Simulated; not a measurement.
# BiSbPd2: single points about a listed cell, part 2 of 2

A set of self-consistent runs on BiSbPd2 under further strains and shifts, swapped elements, distortions that keep the symmetry, to map its energy surface near the listed cell.

DFT PBEsol, scalar-relativistic, plane waves, PAW.

**5. Substitution of an element, cell strained: Pd → Pt**

input.yaml

```yaml
crystal:
  lattice:
    - [4.1041433035, 0.0, 0.0]
    - [-2.0520716517, 3.5542923616, 0.0]
    - [0.0, 0.0, 5.5757436576]
  atoms:
    - { symbol: Sb, position: [0.66666667, 0.33333333, 0.0] }
    - { symbol: Bi, position: [0.0, 0.0, 0.5] }
    - { symbol: Pt, position: [0.33333333, 0.66666667, 0.75651219] }
    - { symbol: Pt, position: [0.33333333, 0.66666667, 0.24348781] }
basis:
  ecutwfc: 420
kpoints:
  mp_grid: { grid: [12, 12, 8] }
hamiltonian:
  xc: pbesol
scf:
  occupations: { method: gaussian, width: 0.1 }
output:
  forces: true
  stress: true
  eigenvalues: true
  populations: true
```

The program printed:

```text
Warning: RAYON_NUM_THREADS=1 ignored (pool sized by the plan → 1); use --threads N
Engine: dft, x86_64-unknown-linux-gnu
Pseudopotentials: kind: paw
Pseudopotential: Sb, paw, valence charge 15, recommended cutoff 420 eV (normal), Sb.paw
Pseudopotential: Bi, paw, valence charge 15, recommended cutoff 420 eV (normal), Bi.paw
Pseudopotential: Pt, paw, valence charge 18, recommended cutoff 420 eV (normal), Pt.paw
Functional definition: PBEsol
  exchange = pbesol_x
  correlation = pbesol_c
Crystal: 4 atoms, lattice volume = 81.335 Å³
Basis set: ecut = 420 eV, 1591 PW (Γ), exchange–correlation on 60×60×80 points (8 copies of the dense FFT grid, shifted against one another)
Bands: 40, of which v1, the nominal top of the filled ones, is band 33 counted from 1 (32 counted from 0)
Symmetry: 12 space group operations
Space group: P-6m2 (ITA 187), of the structure as read, at distance tolerance 4.3e-5 Å
k-points: 95 of 1152 (time reversal used)
Non-local potential: Sb, projectors of the file, l = 0: 2, l = 1: 2, l = 2: 2, l = 3: 2
Non-local potential: Bi, projectors of the file, l = 0: 2, l = 1: 2, l = 2: 2, l = 3: 2
Non-local potential: Pt, projectors of the file, l = 0: 3, l = 1: 2, l = 2: 2, l = 3: 1
PAW form: soft (Blöchl's): semilocal exchange-correlation on the pseudo side does not see the compensation charge
PAW frozen core: Sb, regenerated for the run's functional, and the local potential with it (the file was generated under x = pbe(κ = 0.804, μ = 0.2195149727645171), c = pbe(β = 0.06672455060314922))
PAW frozen core: Bi, regenerated for the run's functional, and the local potential with it (the file was generated under x = pbe(κ = 0.804, μ = 0.2195149727645171), c = pbe(β = 0.06672455060314922))
PAW frozen core: Pt, regenerated for the run's functional, and the local potential with it (the file was generated under x = pbe(κ = 0.804, μ = 0.2195149727645171), c = pbe(β = 0.06672455060314922))
PAW one-centre angular grid: Sb, 590 points (default); XC on 64 Gauss nodes
PAW one-centre angular grid: Bi, 590 points (default); XC on 64 Gauss nodes
PAW one-centre angular grid: Pt, 590 points (default); XC on 64 Gauss nodes
Initial density: superposition of atomic densities (neutral atoms: chi_scale 0, normalization atom), corrected by the library's trained network
Initial wavefunctions: pseudopotential atomic-orbital guess
Functional: x = pbesol(κ = 0.804, μ = 0.12345679012345678), c = pbesol(β = 0.046)
SCF iter   1: F=—  HF=-43418.839509 eV  |F-HF|=—  |Δ(HF+E_count)|=         —  Δρ=5.28e-3  dr2=1.84e-2  ethr=1.77e-3  ⟨swp⟩=6.7  Hψ=15238  notcnv=0  defer=6
preconditioner: auto → LDOS  [metal: Δε(μ)=0.020 eV  Ē_g=13.477 eV  σ=0.100 eV  W_gap=0.11  n_scr=22 (ndim 8)  ℏωp=26.0 eV  f_vac=0.012  D(μ)=2.17/eV (n_scr^D=20)  β→1.0]
SCF iter   2: F=—  HF=-43418.838212 eV  |F-HF|=—  |Δ(HF+E_count)|=   1.30e-3  Δρ=2.58e-3  dr2=5.77e-3  ethr=2.78e-5  ⟨swp⟩=2.1  Hψ=7231  notcnv=0  defer=23
SCF iter   3: F=—  HF=-43418.836339 eV  |F-HF|=—  |Δ(HF+E_count)|=   1.87e-3  Δρ=4.66e-4  dr2=2.29e-4  ethr=8.75e-6  ⟨swp⟩=2.0  Hψ=6523  notcnv=0  defer=23
SCF iter   4: F=—  HF=-43418.836287 eV  |F-HF|=—  |Δ(HF+E_count)|=   5.13e-5  Δρ=1.45e-4  dr2=2.60e-5  ethr=3.47e-7  ⟨swp⟩=2.0  Hψ=6546  notcnv=0  defer=23
SCF iter   5: F=—  HF=-43418.836276 eV  |F-HF|=—  |Δ(HF+E_count)|=   1.15e-5  Δρ=2.49e-5  dr2=3.28e-7  ethr=3.93e-8  ⟨swp⟩=2.0  Hψ=5167  notcnv=0  defer=23
SCF iter   6: F=-43418.836276 eV  HF=-43418.836276 eV  |F-HF|=1.03e-9  |Δ(HF+E_count)|=   1.22e-7  Δρ=5.39e-6  dr2=1.73e-8  ethr=1.52e-10  ⟨swp⟩=9.3  Hψ=18331  notcnv=0
SCF 1 converged in 6 iterations: F = -43418.836276 eV  dr2 = 1.73e-8
SCF converged after 6 iterations
Free energy (F): -43418.836276 eV
Harris-Foulkes:  -43418.836276 eV  (|F-HF|=1.03e-9)
Internal energy: -43418.825130 eV  (E = F + TS)
E sigma→0 (E₀):  -43418.830703 eV
Entropy (-TS):   -0.011146 eV (-2.786 meV/atom)
Fermi energy:    17.349349 eV
--- Per-component energies (eV) ---
  E_band       = -557.269849
  E_kinetic    = 1798.853216
  E_local      = -6562.367618  (includes V_loc(G=0)·N_el)
  E_nonlocal   = 1336.460312
  E_hartree    = 2546.313957
  E_xc         = -812.485120
  E_vxc        = -851.178605  (∫ρ·V_xc dr)
  E_paw        = -33647.158498  (= ΣΔE_a)
  E_vpaw       = -1371.664255  (= ΣTr[D̂ρ^β])
  E_aug_tail   = -0.000068  (compensation charges beyond the density's cutoff)
  E_ewald      = -8079.436883
  E_core_change = 0.995572  (= ΣΔE_core)
  E_smearing   = -0.011146  (= −TS)
  E_closure    = 0.000000  (closes the sum)
  Σ components = -43418.836276   (vs F -43418.836276, Δ=0.00e0)
--- Forces (eV/Å), atoms counted from 1 ---
  atom   1  Sb    -0.00000000     0.00000000     0.00000000
  atom   2  Bi     0.00000000     0.00000000     0.00000000
  atom   3  Pt     0.00000000     0.00000000    -0.03130781
  atom   4  Pt    -0.00000000    -0.00000000     0.03130781
  max |Σ_I F_I| component: 4.28e-17 eV/Å
--- Stress (GPa, compression-positive) ---
       10.650562      -0.000000       0.000000
       -0.000000      10.650562       0.000000
        0.000000       0.000000       5.690554
  P = ⅓ Tr σ = 8.9972 GPa (89.972 kbar)
--- Band table (eV; the first three rows and the last of 95) ---
  k-point 0: bands = ["-81.4216", "-81.4103", "-35.8445", "-35.6340", "-35.6340", "-35.6096", "-35.6096", "-35.5909", "-12.0819", "-12.0819", "-12.0692", "-12.0692", "-12.0557", "-5.7600", "-5.7600", "-5.7484", "-5.7484", "-5.7251", "3.6725", "7.4739", "10.1737", "11.4017", "11.4017", "11.5471", "12.9581", "12.9581", "13.7949", "13.7949", "15.0510", "15.0510", "17.5934", "17.5934", "17.8835", "19.8015", "19.9204", "20.8024", "21.3112", "21.3112", "23.0025", "23.0025"]
  k-point 1: bands = ["-81.4213", "-81.4106", "-35.8358", "-35.6332", "-35.6332", "-35.6104", "-35.6104", "-35.5999", "-12.0819", "-12.0819", "-12.0692", "-12.0692", "-12.0557", "-5.7599", "-5.7599", "-5.7485", "-5.7485", "-5.7249", "3.7450", "7.1384", "10.5843", "11.4681", "11.4681", "11.6550", "13.0079", "13.0079", "13.6734", "13.6734", "14.8703", "14.8703", "17.4523", "17.8667", "17.8667", "19.0610", "20.1785", "21.2372", "21.2372", "21.4763", "23.0605", "23.0605"]
  k-point 2: bands = ["-81.4202", "-81.4117", "-35.8111", "-35.6308", "-35.6308", "-35.6252", "-35.6128", "-35.6128", "-12.0819", "-12.0819", "-12.0692", "-12.0692", "-12.0556", "-5.7599", "-5.7599", "-5.7487", "-5.7487", "-5.7245", "3.9539", "6.4768", "11.4438", "11.6633", "11.6633", "11.9585", "13.1503", "13.1503", "13.3427", "13.3427", "14.5000", "14.5000", "16.6284", "17.8695", "18.4953", "18.4953", "20.8437", "21.0029", "21.0029", "22.2394", "23.2222", "23.2222"]
  k-point 94: bands = ["-81.4180", "-81.4139", "-35.7530", "-35.6836", "-35.6275", "-35.6268", "-35.6204", "-35.6197", "-12.0779", "-12.0766", "-12.0713", "-12.0690", "-12.0508", "-5.7564", "-5.7511", "-5.7418", "-5.7404", "-5.7033", "5.7185", "7.0461", "11.2515", "11.3189", "11.3866", "11.5835", "12.6075", "12.7970", "13.5969", "13.7323", "13.8264", "13.9572", "15.1019", "15.2129", "15.4880", "15.7058", "21.6304", "21.9215", "22.9190", "23.0618", "23.6060", "23.7976"]
--- Löwdin populations: 4 sites ---
  site symbol       q [e]
     0     Sb     14.9524
     1     Bi     14.9682
     2     Pt     17.8678
     3     Pt     17.8678
  spilling = 0.005209 (of n_electrons = 66.000000)
```

Run time: 13 s. Hardware: 1 thread of an x86-64 CPU, shared host; peak memory 0.56 GiB.

By site:

| atom | Löwdin electrons |
| --- | --- |
| Sb1 | 14.95 |
| Bi2 | 14.97 |
| Pt3 | 17.87 |
| Pt4 | 17.87 |

The Löwdin counts miss 0.34 of the 66 electrons, which the atomic orbitals do not span, so they are no charges.

**6. Substitution of an element, cell strained: Sb → N, first probe**

The change: N takes all sites of Sb, and lengths are scaled by 0.928 as a first guess of the size; strain xx, yy, zz, yz, xz, xy = +5.0, +5.0, +5.0, +0.0, +0.0, +0.0 %.

input.yaml

```yaml
crystal:
  lattice:
    - [4.0814968293, 0.0, 0.0]
    - [-2.0407484146, 3.5346799396, 0.0]
    - [0.0, 0.0, 5.5449769603]
  atoms:
    - { symbol: "N", position: [0.66666667, 0.33333333, 0.0] }
    - { symbol: Bi, position: [0.0, 0.0, 0.5] }
    - { symbol: Pd, position: [0.33333333, 0.66666667, 0.75651219] }
    - { symbol: Pd, position: [0.33333333, 0.66666667, 0.24348781] }
basis:
  ecutwfc: 420
kpoints:
  mp_grid: { grid: [6, 6, 4] }
hamiltonian:
  xc: pbesol
scf:
  occupations: { method: gaussian, width: 0.1 }
output:
  forces: true
  stress: true
  eigenvalues: true
```

The program printed:

```text
Warning: RAYON_NUM_THREADS=1 ignored (pool sized by the plan → 1); use --threads N
[... 2 set-up lines as earlier in the session ...]
Pseudopotential: N, paw, valence charge 5, recommended cutoff 420 eV (normal), N.paw
[... 5 set-up lines as earlier in the session ...]
Crystal: 4 atoms, lattice volume = 79.996 Å³
Basis set: ecut = 420 eV, 1567 PW (Γ), exchange–correlation on 60×60×80 points (8 copies of the dense FFT grid, shifted against one another)
Bands: 34, of which v1, the nominal top of the filled ones, is band 28 counted from 1 (27 counted from 0)
[... 2 set-up lines as earlier in the session ...]
k-points: 21 of 144 (time reversal used)
Non-local potential: N, projectors of the file, l = 0: 2, l = 1: 2, l = 2: 1
[... 3 set-up lines as earlier in the session ...]
PAW frozen core: N, regenerated for the run's functional, and the local potential with it (the file was generated under x = pbe(κ = 0.804, μ = 0.2195149727645171), c = pbe(β = 0.06672455060314922))
[... 2 set-up lines as earlier in the session ...]
PAW one-centre angular grid: N, 110 points (default); XC on 64 Gauss nodes
[... 5 set-up lines as earlier in the session ...]
SCF iter   1: F=—  HF=-26429.771782 eV  |F-HF|=—  |Δ(HF+E_count)|=         —  Δρ=1.76e-2  dr2=4.16e-1  ethr=1.77e-3  ⟨swp⟩=6.4  Hψ=2928  notcnv=0
preconditioner: auto → LDOS  [metal: Δε(μ)=0.077 eV  Ē_g=12.102 eV  σ=0.100 eV  W_gap=0.39  n_scr=22 (ndim 8)  ℏωp=26.3 eV  f_vac=0.033  D(μ)=2.65/eV (n_scr^D=22)  β→1.0]
SCF iter   2: F=—  HF=-26429.734774 eV  |F-HF|=—  |Δ(HF+E_count)|=   3.70e-2  Δρ=1.00e-2  dr2=7.08e-2  ethr=7.43e-4  ⟨swp⟩=2.5  Hψ=1254  notcnv=0  defer=23
SCF iter   3: F=—  HF=-26429.722517 eV  |F-HF|=—  |Δ(HF+E_count)|=   1.23e-2  Δρ=3.05e-3  dr2=1.08e-2  ethr=1.26e-4  ⟨swp⟩=2.0  Hψ=1078  notcnv=0  defer=23
SCF iter   4: F=—  HF=-26429.721244 eV  |F-HF|=—  |Δ(HF+E_count)|=   1.27e-3  Δρ=1.03e-3  dr2=1.36e-3  ethr=1.92e-5  ⟨swp⟩=2.2  Hψ=1007  notcnv=0  defer=23
SCF iter   5: F=—  HF=-26429.721138 eV  |F-HF|=—  |Δ(HF+E_count)|=   1.06e-4  Δρ=1.73e-4  dr2=3.32e-5  ethr=2.42e-6  ⟨swp⟩=1.6  Hψ=706  notcnv=0  defer=23
SCF iter   6: F=—  HF=-26429.721132 eV  |F-HF|=—  |Δ(HF+E_count)|=   5.33e-6  Δρ=3.76e-5  dr2=8.88e-7  ethr=5.92e-8  ⟨swp⟩=2.0  Hψ=965  notcnv=0  defer=23
SCF iter   7: F=-26429.721132 eV  HF=-26429.721132 eV  |F-HF|=8.44e-9  |Δ(HF+E_count)|=   1.17e-7  Δρ=8.21e-6  dr2=3.42e-8  ethr=1.79e-10  ⟨swp⟩=9.9  Hψ=3484  notcnv=0
SCF 1 converged in 7 iterations: F = -26429.721132 eV  dr2 = 3.42e-8
SCF converged after 7 iterations
Free energy (F): -26429.721132 eV
Harris-Foulkes:  -26429.721132 eV  (|F-HF|=8.44e-9)
Internal energy: -26429.703836 eV  (E = F + TS)
E sigma→0 (E₀):  -26429.712484 eV
Entropy (-TS):   -0.017297 eV (-4.324 meV/atom)
Fermi energy:    11.242248 eV
--- Per-component energies (eV) ---
  E_band       = -633.702045
  E_kinetic    = 1443.405475
  E_local      = -6754.259026  (includes V_loc(G=0)·N_el)
  E_nonlocal   = 1050.442796
  E_hartree    = 2613.209234
  E_xc         = -537.090409
  E_vxc        = -631.910563  (∫ρ·V_xc dr)
  E_paw        = -18002.833076  (= ΣΔE_a)
  E_vpaw       = -967.790964  (= ΣTr[D̂ρ^β])
  E_aug_tail   = -0.000046  (compensation charges beyond the density's cutoff)
  E_ewald      = -6243.301683
  E_core_change = 0.722899  (= ΣΔE_core)
  E_smearing   = -0.017297  (= −TS)
  E_closure    = 0.000000  (closes the sum)
  Σ components = -26429.721132   (vs F -26429.721132, Δ=0.00e0)
--- Forces (eV/Å), atoms counted from 1 ---
  atom   1  N     -0.00000000    -0.00000000    -0.00000000
  atom   2  Bi     0.00000000     0.00000000     0.00000000
  atom   3  Pd    -0.00000000     0.00000000     0.84555567
  atom   4  Pd     0.00000000     0.00000000    -0.84555567
  max |Σ_I F_I| component: 3.12e-17 eV/Å
--- Stress (GPa, compression-positive) ---
      -13.537723      -0.000000       0.000000
        0.000000     -13.537723      -0.000000
        0.000000      -0.000000     -11.984609
  P = ⅓ Tr σ = -13.0200 GPa (-130.200 kbar)
--- Band table (eV; the first three rows and the last of 21) ---
  k-point 0: bands = ["-72.6817", "-72.6639", "-38.5967", "-38.4167", "-38.4167", "-38.3967", "-38.3967", "-38.3859", "-11.3082", "-11.3082", "-11.3079", "-11.3079", "-11.2944", "-1.3230", "0.2575", "6.9802", "7.3561", "7.3561", "7.4505", "8.5762", "8.5762", "9.1952", "9.1952", "9.9692", "9.9692", "11.1742", "11.1742", "11.5781", "12.7493", "13.4052", "14.8074", "14.8074", "16.1294", "19.0309"]
  k-point 1: bands = ["-72.6794", "-72.6662", "-38.5682", "-38.4150", "-38.4140", "-38.4140", "-38.3995", "-38.3995", "-11.3082", "-11.3082", "-11.3080", "-11.3080", "-11.2941", "-1.1752", "0.0280", "7.3588", "7.5559", "7.5559", "7.7745", "8.7215", "8.7215", "8.8487", "8.8487", "9.6115", "9.6115", "10.9380", "11.1327", "11.5127", "11.5127", "14.8752", "14.8752", "15.3618", "16.4485", "19.2755"]
  k-point 2: bands = ["-72.6756", "-72.6700", "-38.5170", "-38.4667", "-38.4089", "-38.4089", "-38.4045", "-38.4045", "-11.3082", "-11.3082", "-11.3081", "-11.3081", "-11.2938", "-0.9462", "-0.2785", "7.8368", "7.9980", "7.9980", "8.2592", "8.2592", "8.3727", "9.1038", "9.1038", "9.1151", "9.1151", "9.6611", "10.6344", "11.7537", "11.7537", "14.9452", "14.9452", "16.4597", "17.2452", "19.6079"]
  k-point 20: bands = ["-72.6755", "-72.6700", "-38.5169", "-38.4662", "-38.4106", "-38.4103", "-38.4063", "-38.4059", "-11.3132", "-11.3112", "-11.2901", "-11.2883", "-11.2739", "-0.7246", "0.6681", "6.9556", "7.5721", "7.8665", "8.1681", "8.5350", "8.5777", "9.1723", "9.2014", "9.2124", "9.3088", "9.3857", "10.1808", "10.3707", "10.4748", "13.3668", "13.8541", "15.4137", "17.0503", "20.0736"]
```

It took 2.5 s on 1 thread of an x86-64 CPU, shared host; peak memory 0.4 GiB.

**7. Substitution of an element, cell strained: Sb → N**

input.yaml, as its differences from that of step 6:

```diff
@@ -13,3 +13,3 @@
 kpoints:
-  mp_grid: { grid: [6, 6, 4] }
+  mp_grid: { grid: [12, 12, 8] }
 hamiltonian:
@@ -22 +22,2 @@
   eigenvalues: true
+  populations: true
```

The program printed:

```text
Warning: RAYON_NUM_THREADS=1 ignored (pool sized by the plan → 1); use --threads N
[... 8 set-up lines as earlier in the session ...]
Crystal: 4 atoms, lattice volume = 79.996 Å³
Basis set: ecut = 420 eV, 1567 PW (Γ), exchange–correlation on 60×60×80 points (8 copies of the dense FFT grid, shifted against one another)
Bands: 34, of which v1, the nominal top of the filled ones, is band 28 counted from 1 (27 counted from 0)
[... 2 set-up lines as earlier in the session ...]
k-points: 95 of 1152 (time reversal used)
[... 13 set-up lines as earlier in the session ...]
SCF iter   1: F=—  HF=-26429.762530 eV  |F-HF|=—  |Δ(HF+E_count)|=         —  Δρ=1.57e-2  dr2=3.12e-1  ethr=1.77e-3  ⟨swp⟩=6.1  Hψ=13181  notcnv=0
preconditioner: auto → LDOS  [metal: Δε(μ)=0.003 eV  Ē_g=12.084 eV  σ=0.100 eV  W_gap=0.01  n_scr=22 (ndim 8)  ℏωp=26.3 eV  f_vac=0.033  D(μ)=3.41/eV (n_scr^D=22)  β→1.0]
SCF iter   2: F=—  HF=-26429.733084 eV  |F-HF|=—  |Δ(HF+E_count)|=   2.94e-2  Δρ=8.50e-3  dr2=5.77e-2  ethr=5.58e-4  ⟨swp⟩=2.7  Hψ=5658  notcnv=0  defer=104
SCF iter   3: F=—  HF=-26429.725340 eV  |F-HF|=—  |Δ(HF+E_count)|=   7.74e-3  Δρ=3.21e-3  dr2=1.10e-2  ethr=1.03e-4  ⟨swp⟩=2.6  Hψ=5501  notcnv=0  defer=104
SCF iter   4: F=—  HF=-26429.723651 eV  |F-HF|=—  |Δ(HF+E_count)|=   1.69e-3  Δρ=1.24e-3  dr2=1.71e-3  ethr=1.96e-5  ⟨swp⟩=2.5  Hψ=4595  notcnv=0  defer=104
SCF iter   5: F=—  HF=-26429.723417 eV  |F-HF|=—  |Δ(HF+E_count)|=   2.34e-4  Δρ=2.83e-4  dr2=1.26e-4  ethr=3.05e-6  ⟨swp⟩=2.3  Hψ=4226  notcnv=0  defer=104
SCF iter   6: F=—  HF=-26429.723406 eV  |F-HF|=—  |Δ(HF+E_count)|=   1.05e-5  Δρ=3.61e-5  dr2=8.43e-7  ethr=2.25e-7  ⟨swp⟩=1.9  Hψ=3959  notcnv=0  defer=104
SCF iter   7: F=—  HF=-26429.723404 eV  |F-HF|=—  |Δ(HF+E_count)|=   2.03e-6  Δρ=6.72e-6  dr2=1.46e-8  ethr=1.79e-10  ⟨swp⟩=9.9  Hψ=15655  notcnv=0
SCF iter   8: F=-26429.723404 eV  HF=-26429.723404 eV  |F-HF|=3.35e-10  |Δ(HF+E_count)|=   1.92e-8  Δρ=7.36e-7  dr2=7.59e-10  ethr=2.61e-11  ⟨swp⟩=2.0  Hψ=10110  notcnv=0
SCF 1 converged in 8 iterations: F = -26429.723404 eV  dr2 = 7.59e-10
SCF converged after 8 iterations
Free energy (F): -26429.723404 eV
Harris-Foulkes:  -26429.723404 eV  (|F-HF|=3.35e-10)
Internal energy: -26429.706276 eV  (E = F + TS)
E sigma→0 (E₀):  -26429.714840 eV
Entropy (-TS):   -0.017129 eV (-4.282 meV/atom)
Fermi energy:    11.311983 eV
--- Per-component energies (eV) ---
  E_band       = -633.856526
  E_kinetic    = 1443.432077
  E_local      = -6754.124488  (includes V_loc(G=0)·N_el)
  E_nonlocal   = 1050.445110
  E_hartree    = 2613.068556
  E_xc         = -537.027201
  E_vxc        = -631.836219  (∫ρ·V_xc dr)
  E_paw        = -18002.921501  (= ΣΔE_a)
  E_vpaw       = -967.910222  (= ΣTr[D̂ρ^β])
  E_aug_tail   = -0.000046  (compensation charges beyond the density's cutoff)
  E_ewald      = -6243.301683
  E_core_change = 0.722899  (= ΣΔE_core)
  E_smearing   = -0.017129  (= −TS)
  E_closure    = 0.000000  (closes the sum)
  Σ components = -26429.723404   (vs F -26429.723404, Δ=0.00e0)
--- Forces (eV/Å), atoms counted from 1 ---
  atom   1  N     -0.00000000    -0.00000000    -0.00000000
  atom   2  Bi     0.00000000     0.00000000    -0.00000000
  atom   3  Pd     0.00000000     0.00000000     0.78174984
  atom   4  Pd     0.00000000     0.00000000    -0.78174984
  max |Σ_I F_I| component: 9.02e-17 eV/Å
--- Stress (GPa, compression-positive) ---
      -13.699538      -0.000000       0.000000
        0.000000     -13.699538      -0.000000
        0.000000      -0.000000     -12.228694
  P = ⅓ Tr σ = -13.2093 GPa (-132.093 kbar)
--- Band table (eV; the first three rows and the last of 95) ---
  k-point 0: bands = ["-72.6848", "-72.6670", "-38.6012", "-38.4191", "-38.4191", "-38.3991", "-38.3991", "-38.3904", "-11.3315", "-11.3315", "-11.3298", "-11.3298", "-11.3167", "-1.2981", "0.2622", "6.9849", "7.3571", "7.3571", "7.4438", "8.5739", "8.5739", "9.1944", "9.1944", "9.9651", "9.9651", "11.2091", "11.2091", "11.5979", "12.7524", "13.4147", "14.8003", "14.8003", "16.1198", "19.0263"]
  k-point 1: bands = ["-72.6842", "-72.6676", "-38.5937", "-38.4184", "-38.4184", "-38.3998", "-38.3998", "-38.3980", "-11.3315", "-11.3315", "-11.3298", "-11.3298", "-11.3166", "-1.2581", "0.1978", "7.0877", "7.4080", "7.4080", "7.5290", "8.6110", "8.6110", "9.1025", "9.1025", "9.8480", "9.8480", "11.3247", "11.3247", "11.4654", "11.9424", "14.2685", "14.8193", "14.8193", "16.2090", "19.0872"]
  k-point 2: bands = ["-72.6825", "-72.6693", "-38.5727", "-38.4194", "-38.4164", "-38.4164", "-38.4019", "-38.4019", "-11.3315", "-11.3315", "-11.3299", "-11.3299", "-11.3164", "-1.1460", "0.0280", "7.3626", "7.5566", "7.5566", "7.7687", "8.7189", "8.7189", "8.8511", "8.8511", "9.6086", "9.6086", "10.9377", "11.1572", "11.5457", "11.5457", "14.8658", "14.8658", "15.3674", "16.4415", "19.2711"]
  k-point 94: bands = ["-72.6786", "-72.6731", "-38.5214", "-38.4707", "-38.4130", "-38.4126", "-38.4087", "-38.4083", "-11.3351", "-11.3331", "-11.3135", "-11.3116", "-11.2962", "-0.6795", "0.6527", "6.9470", "7.5582", "7.8778", "8.1676", "8.5428", "8.5871", "9.1696", "9.1986", "9.2270", "9.3049", "9.3852", "10.1774", "10.3803", "10.4861", "13.3771", "13.8703", "15.4346", "17.0542", "20.0740"]
--- Löwdin populations: 4 sites ---
  site symbol       q [e]
     0      N      5.9059
     1     Bi     15.2266
     2     Pd     17.1941
     3     Pd     17.1941
  spilling = 0.008559 (of n_electrons = 56.000000)
```

It took 13 s on 1 thread of an x86-64 CPU, shared host; peak memory 0.52 GiB.

By site:

| atom | Löwdin electrons |
| --- | --- |
| N1 | 5.91 |
| Bi2 | 15.23 |
| Pd3 | 17.19 |
| Pd4 | 17.19 |

The Löwdin counts miss 0.48 of the 56 electrons, which the atomic orbitals do not span, so they are no charges.

**8. Results**

The summary covers parts 1 to 2.

| step | case | energy (meV/atom) | pressure (GPa) | largest force (eV/Å) | gap on the mesh (eV) |
| --- | --- | --- | --- | --- | --- |
| 2 | a change within the space group | +0.0 | 8.6 | 1.41 | 0.00 |
| 3 | a distortion that keeps the symmetry | +42.1 | -3.4 | 1.27 | 0.00 |
| 5 | substitution of an element, cell strained: Pd → Pt | n/a | 9.0 | 0.03 | 0.00 |
| 7 | substitution of an element, cell strained: Sb → N | n/a | -13.2 | 0.78 | 0.00 |

Energies are counted from step 2, with the smearing taken to zero. Other atoms or functionals have another zero of energy (n/a). A gap of 0.00 means none on the mesh at this level.

In words: Among the distorted cells of the listed formula and level the largest force, 1.41 eV/Å, comes in step 2, shared by 2 atoms. The distorted cells of the listed formula and level show no gap on the mesh. Spin-orbit coupling is left out for Bi, Pt, Sb.
